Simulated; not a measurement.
# C2H4F2Si: single points with varied inputs

How do the results and run time of C2H4F2Si respond when the settings are drawn wide?

Method: the settings change from run to run; program: unnamed code, Gaussian basis.

## (1) The molecule

An earlier PBE0-D4 in a triple-zeta def2 set relaxation fixed the geometry.

SMILES `F[C@H]1[SiH2][C@@H]1F`, 9 atoms, charge 0, spin multiplicity 1.

Atoms are counted from 1 here; the program's logs count them from 0.

Bond lengths: F1–C2 1.367 Å, C2–Si3 1.877 Å, C2–C4 1.494 Å, C2–H6 1.092 Å, Si3–C4 1.877 Å, Si3–H7 1.477 Å, Si3–H8 1.477 Å, C4–F5 1.367 Å, C4–H9 1.092 Å. Angles: F1–C2–Si3 130.3°, F1–C2–C4 119.3°, F1–C2–H6 111.3°, Si3–C2–C4 66.6°, Si3–C2–H6 109.9°, C4–C2–H6 112.3°, C2–Si3–C4 46.9°, C2–Si3–H7 115.2°, C2–Si3–H8 123.1°, C4–Si3–H7 123.1°, C4–Si3–H8 115.2°, H7–Si3–H8 116.1°, C2–C4–Si3 66.6°, C2–C4–F5 119.3°, C2–C4–H9 112.3°, Si3–C4–F5 130.3°, Si3–C4–H9 109.9°, F5–C4–H9 111.3°.

## (2) CAM-B3LYP/def2-TZVPD

This run has multiplicity 3, atoms shaken by 0.08 Å, D3(BJ) dispersion, the search for lower states set to light.

File in.yaml:

```yaml
crystal:
  periodic: [false, false, false]
  atoms:
    - {symbol: F, position_ang: [-1.392410, -0.661002, 1.352082]}
    - {symbol: C, position_ang: [-0.478480, 0.012980, 0.804140]}
    - {symbol: Si, position_ang: [1.025325, -0.496128, -0.341357]}
    - {symbol: C, position_ang: [-0.562122, 0.571227, -0.565454]}
    - {symbol: F, position_ang: [-0.673861, 1.767493, -0.865970]}
    - {symbol: H, position_ang: [-0.192772, 0.716371, 1.576645]}
    - {symbol: H, position_ang: [2.318586, 0.037721, 0.173912]}
    - {symbol: H, position_ang: [1.117573, -2.034468, -0.672064]}
    - {symbol: H, position_ang: [-1.169071, -0.305764, -1.155069]}
basis:
  gaussian: {orbitals: def2-TZVPD}
magnetization: {spin_polarized: true, initial_magnetization: 2}
hamiltonian: {xc: {name: CAM-B3LYP}, dispersion: d3bj}
scf: {lower_state_search: light}
```

The run is started by

```sh
> dft run in.yaml --threads 2 --pin off --events-out ev --progress --plain --max-ram 4352MiB
```

The program printed:

```text
Functional definition: CAM-B3LYP
  name "CAM-B3LYP"
  cite "Yanai, Tew & Handy, Chem. Phys. Lett. 393, 51 (2004) doi:10.1016/j.cplett.2004.06.011"
  cite "Iikura, Tsuneda, Yanai & Hirao, J. Chem. Phys. 115, 3540 (2001) doi:10.1063/1.1383587"
  cite "Becke, Phys. Rev. A 38, 3098 (1988) doi:10.1103/PhysRevA.38.3098"
  cite "Lee, Yang & Parr, Phys. Rev. B 37, 785 (1988) doi:10.1103/PhysRevB.37.785"
  cite "Vosko, Wilk & Nusair, Can. J. Phys. 58, 1200 (1980) doi:10.1139/p80-159"
  parameter alpha = 0.19
  parameter beta = 0.46
  parameter omega = 0.33/bohr
  parameter ac = 0.81
  # Exact exchange under (alpha + beta erf(omega r))/r, Becke's under what is left of 1/r.
  exchange = (1 - alpha - beta)*b88_x + beta*b88_x_sr(omega) + alpha*exact_x + beta*exact_x_lr(omega)
  correlation = (1 - ac)*vwn5_c + ac*lyp_c
1230 factors; their error is unknown
462 factors; integrals over basis functions are off by at most 3.5e-5 eV
mean field evaluation 1: about -15442.3773 eV, gradient 2.3e1 eV
mean field evaluation 2: about -15443.4391 eV, gradient 1.8e1 eV
mean field evaluation 4: about -15444.6025 eV, gradient 1.4e0 eV
mean field evaluation 8: about -15444.6253 eV, gradient 1.1e-1 eV
mean field evaluation 16: about -15444.6291 eV, gradient 2.3e-3 eV
mean field -15444.62906919 eV, -567.5796495472 hartree, gradient 6.8e-5 eV, S^2 2.008682; 2 other end points of the search recorded, 0 dependent functions left out
reference -15444.62921771 eV, -567.5796550053 hartree; 25, 23 occupied and 208, 210 virtual orbitals, 1230 factors
Total energy: -15444.75745348 eV, -567.5843675828 hartree
```

Wall time 22 s (2 threads of Arm Neoverse V1, shared host); peak memory 0.91 GiB.

⟨S²⟩ 2.009.

## (3) B2PLYP/aug-pcseg-2

Set apart from the defaults: relativity set to none, the search for lower states set to off.

File in.yaml:

```yaml
crystal:
  periodic: [false, false, false]
  atoms:
    - {symbol: F, position_ang: [-1.439244, -0.694442, 1.371966]}
    - {symbol: C, position_ang: [-0.415206, 0.023471, 0.820854]}
    - {symbol: Si, position_ang: [1.027844, -0.539586, -0.239896]}
    - {symbol: C, position_ang: [-0.515929, 0.465404, -0.602363]}
    - {symbol: F, position_ang: [-0.658536, 1.795806, -0.880709]}
    - {symbol: H, position_ang: [-0.096031, 0.831024, 1.483433]}
    - {symbol: H, position_ang: [2.329472, 0.074089, 0.093043]}
    - {symbol: H, position_ang: [1.081760, -1.864903, -0.889750]}
    - {symbol: H, position_ang: [-1.225531, -0.137164, -1.173677]}
basis:
  gaussian: {orbitals: aug-pcseg-2}
hamiltonian: {xc: {name: B2PLYP}, pseudopotentials: {relativity: none}}
scf: {lower_state_search: off}
```

The command is unchanged.

The program printed (excerpt; [...] marks lines left out):

```text
Functional definition: B2PLYP
  name "B2PLYP"
  cite "Grimme, J. Chem. Phys. 124, 034108 (2006) doi:10.1063/1.2148954"
  cite "Becke, Phys. Rev. A 38, 3098 (1988) doi:10.1103/PhysRevA.38.3098"
  cite "Lee, Yang & Parr, Phys. Rev. B 37, 785 (1988) doi:10.1103/PhysRevB.37.785"
[...]
2057 factors; integrals over basis functions are off by at most 7.5e-4 eV
[...]
mean field -15435.45315392 eV, -567.2424408808 hartree, gradient 2.2e-6 eV, S^2 0.000000; 0 other end points of the search recorded, 0 dependent functions left out
9 core orbitals not correlated: weight in the atoms' cores, before any rotation towards them, 1.000 or more for the frozen orbitals, at most 0.000 for the correlated occupied ones
reference -15435.45334777 eV, -567.2424480043 hartree; 15, 15 occupied and 302, 302 virtual orbitals, 2057 factors
second order -30.64358000 eV of doubles, -0.00000000 eV of singles
Total energy: -15443.72711437 eV, -567.5465033187 hartree
Checks for a lower state left out: stability, starts, cluster_reference, orbital_swaps, neighbouring_geometries, increment
```

Wall time 18 s (2 threads of Arm Neoverse V1, shared host); peak memory 1.4 GiB.

## (4) CAM-B3LYP/aug-cc-pVDZ

Options: atoms shaken by 0.15 Å, density fitting with def2-universal-jkfit.

File in.yaml:

```yaml
crystal:
  periodic: [false, false, false]
  atoms:
    - {symbol: F, position_ang: [-1.355095, -0.797926, 1.178613]}
    - {symbol: C, position_ang: [-0.535006, 0.091980, 0.835092]}
    - {symbol: Si, position_ang: [1.170923, -0.747667, 0.111134]}
    - {symbol: C, position_ang: [-0.177616, 0.529986, -0.336371]}
    - {symbol: F, position_ang: [-0.665317, 1.771616, -0.876525]}
    - {symbol: H, position_ang: [-0.325392, 0.814437, 1.711992]}
    - {symbol: H, position_ang: [2.487603, 0.107191, 0.126931]}
    - {symbol: H, position_ang: [1.273573, -1.860244, -0.544043]}
    - {symbol: H, position_ang: [-1.532588, -0.096752, -1.241212]}
basis:
  gaussian: {orbitals: aug-cc-pVDZ, fitting: {mean_field: def2-universal-jkfit}}
hamiltonian: {xc: {name: CAM-B3LYP}}
```

Launched as before.

The program printed (excerpt; [...] marks lines left out):

```text
Functional definition: CAM-B3LYP
  name "CAM-B3LYP"
  cite "Yanai, Tew & Handy, Chem. Phys. Lett. 393, 51 (2004) doi:10.1016/j.cplett.2004.06.011"
  cite "Iikura, Tsuneda, Yanai & Hirao, J. Chem. Phys. 115, 3540 (2001) doi:10.1063/1.1383587"
  cite "Becke, Phys. Rev. A 38, 3098 (1988) doi:10.1103/PhysRevA.38.3098"
  cite "Lee, Yang & Parr, Phys. Rev. B 37, 785 (1988) doi:10.1103/PhysRevB.37.785"
  cite "Vosko, Wilk & Nusair, Can. J. Phys. 58, 1200 (1980) doi:10.1139/p80-159"
[...]
  # Exact exchange under (alpha + beta erf(omega r))/r, Becke's under what is left of 1/r.
[...]
504 factors; integrals over basis functions are off by at most 4.2e-1 eV
504 factors; integrals over basis functions are off by at most 7.2e-4 eV
[...]
mean field -15441.50419545 eV, -567.4648125554 hartree, gradient 5.9e-5 eV, S^2 0.000000; 0 other end points of the search recorded, 0 dependent functions left out
reference -15441.50435706 eV, -567.4648184942 hartree; 24, 24 occupied and 131, 131 virtual orbitals, 504 factors
Total energy: -15441.50435706 eV, -567.4648184942 hartree
```

Wall time 3.5 s (2 threads of Arm Neoverse V1, shared host).

## (5) B2PLYP/cc-pVTZ-DK

Options: coordinates scaled by 1.05, density fitting with cc-pVTZ-jkfit, high accuracy.

File in.yaml:

```yaml
crystal:
  periodic: [false, false, false]
  atoms:
    - {symbol: F, position_ang: [-1.511206, -0.729164, 1.440565]}
    - {symbol: C, position_ang: [-0.435966, 0.024644, 0.861896]}
    - {symbol: Si, position_ang: [1.079236, -0.566565, -0.251891]}
    - {symbol: C, position_ang: [-0.541725, 0.488674, -0.632482]}
    - {symbol: F, position_ang: [-0.691463, 1.885597, -0.924745]}
    - {symbol: H, position_ang: [-0.100833, 0.872575, 1.557605]}
    - {symbol: H, position_ang: [2.445946, 0.077793, 0.097695]}
    - {symbol: H, position_ang: [1.135848, -1.958148, -0.934237]}
    - {symbol: H, position_ang: [-1.286808, -0.144022, -1.232361]}
basis:
  gaussian: {orbitals: cc-pVTZ-DK, fitting: {mean_field: cc-pVTZ-jkfit}}
hamiltonian: {xc: {name: B2PLYP}}
accuracy: high
```

The command is unchanged.

The program printed (excerpt; [...] marks lines left out):

```text
Functional definition: B2PLYP
  name "B2PLYP"
  cite "Grimme, J. Chem. Phys. 124, 034108 (2006) doi:10.1063/1.2148954"
  cite "Becke, Phys. Rev. A 38, 3098 (1988) doi:10.1103/PhysRevA.38.3098"
  cite "Lee, Yang & Parr, Phys. Rev. B 37, 785 (1988) doi:10.1103/PhysRevB.37.785"
[...]
557 factors; integrals over basis functions are off by at most 8.4e-1 eV
[...]
mean field -15456.50092701 eV, -568.0159322751 hartree, gradient 7.7e-8 eV, S^2 0.000000; 0 other end points of the search recorded, 0 dependent functions left out
9 core orbitals not correlated: weight in the atoms' cores, before any rotation towards them, 1.000 or more for the frozen orbitals, at most 0.000 for the correlated occupied ones
reference -15456.50095324 eV, -568.0159332388 hartree; 15, 15 occupied and 186, 186 virtual orbitals, 557 factors
second order -31.53773788 eV of doubles, -0.00000000 eV of singles
Total energy: -15465.01614246 eV, -568.3288606711 hartree
Relativity: scalar
```

Run time: 10 s. Hardware: 2 threads of Arm Neoverse V1, shared host.

## (6) r2SCAN/def2-TZVPD

Set apart from the defaults: multiplicity 3, a point charge of 2.00 e beside it, the search for lower states set to light.

File in.yaml:

```yaml
crystal:
  periodic: [false, false, false]
  atoms:
    - {symbol: F, position_ang: [-1.439244, -0.694442, 1.371966]}
    - {symbol: C, position_ang: [-0.415206, 0.023471, 0.820854]}
    - {symbol: Si, position_ang: [1.027844, -0.539586, -0.239896]}
    - {symbol: C, position_ang: [-0.515929, 0.465404, -0.602363]}
    - {symbol: F, position_ang: [-0.658536, 1.795806, -0.880709]}
    - {symbol: H, position_ang: [-0.096031, 0.831024, 1.483433]}
    - {symbol: H, position_ang: [2.329472, 0.074089, 0.093043]}
    - {symbol: H, position_ang: [1.081760, -1.864903, -0.889750]}
    - {symbol: H, position_ang: [-1.225531, -0.137164, -1.173677]}
basis:
  gaussian: {orbitals: def2-TZVPD, point_charges: [{charge: 2.00, position_ang: [4.946, -0.838, 0.961]}]}
magnetization: {spin_polarized: true, initial_magnetization: 2}
hamiltonian: {xc: {name: r2SCAN}}
scf: {lower_state_search: light}
output: {forces: true}
```

Same command.

The program printed (excerpt; [...] marks lines left out):

```text
Functional definition: r2SCAN
  name "r2SCAN"
  cite "Furness, Kaplan, Ning, Perdew & Sun, J. Phys. Chem. Lett. 11, 8208 (2020) doi:10.1021/acs.jpclett.0c02405"
  cite "Furness, Kaplan, Ning, Perdew & Sun, J. Phys. Chem. Lett. 11, 9248 (2020) doi:10.1021/acs.jpclett.0c03077"
  parent r2scan
[...]
1221 factors; their error is unknown
[...]
a density is far from that of the atoms, so the factors are made again for it
1680 factors; integrals over basis functions are off by at most 7.3e-4 eV
mean field -15449.84899863 eV, -567.7714784159 hartree, gradient 3.6e-5 eV, S^2 2.005742; 0 other end points of the search recorded, 0 dependent functions left out
[...]
reference -15449.84903830 eV, -567.7714798739 hartree; 25, 23 occupied and 208, 210 virtual orbitals, 1680 factors
Total energy: -15449.84903830 eV, -567.7714798739 hartree
Atom 0 at    -1.439244    -0.694442     1.371966 Å, force     1.695420     0.066591    -0.983524 eV/Å
Atom 1 at    -0.415206     0.023471     0.820854 Å, force    -2.913561     1.613302     0.060627 eV/Å
Atom 2 at     1.027844    -0.539586    -0.239896 Å, force     5.848817    -0.664498     1.218411 eV/Å
Atom 3 at    -0.515929     0.465404    -0.602363 Å, force    -1.995561     0.941196     0.765783 eV/Å
Atom 4 at    -0.658536     1.795806    -0.880709 Å, force     0.931585    -1.699926     0.309693 eV/Å
Atom 5 at    -0.096031     0.831024     1.483433 Å, force     0.305106    -0.229956     0.362216 eV/Å
Atom 6 at     2.329472     0.074089     0.093043 Å, force     2.041407    -1.629127     0.688241 eV/Å
Atom 7 at     1.081760    -1.864903    -0.889750 Å, force    -0.828904     0.427284    -0.115412 eV/Å
Atom 8 at    -1.225531    -0.137164    -1.173677 Å, force     0.136002    -0.155944    -0.491779 eV/Å
Dipole moment:    -3.719245     0.477810    -0.720232 e Å
```

Wall time 45 s (2 threads of Arm Neoverse V1, shared host); peak memory 0.72 GiB.

Largest force 6.011 eV/Å, dipole 18.34 D, ⟨S²⟩ 2.006.

(Part 1 of 2 ends here.)
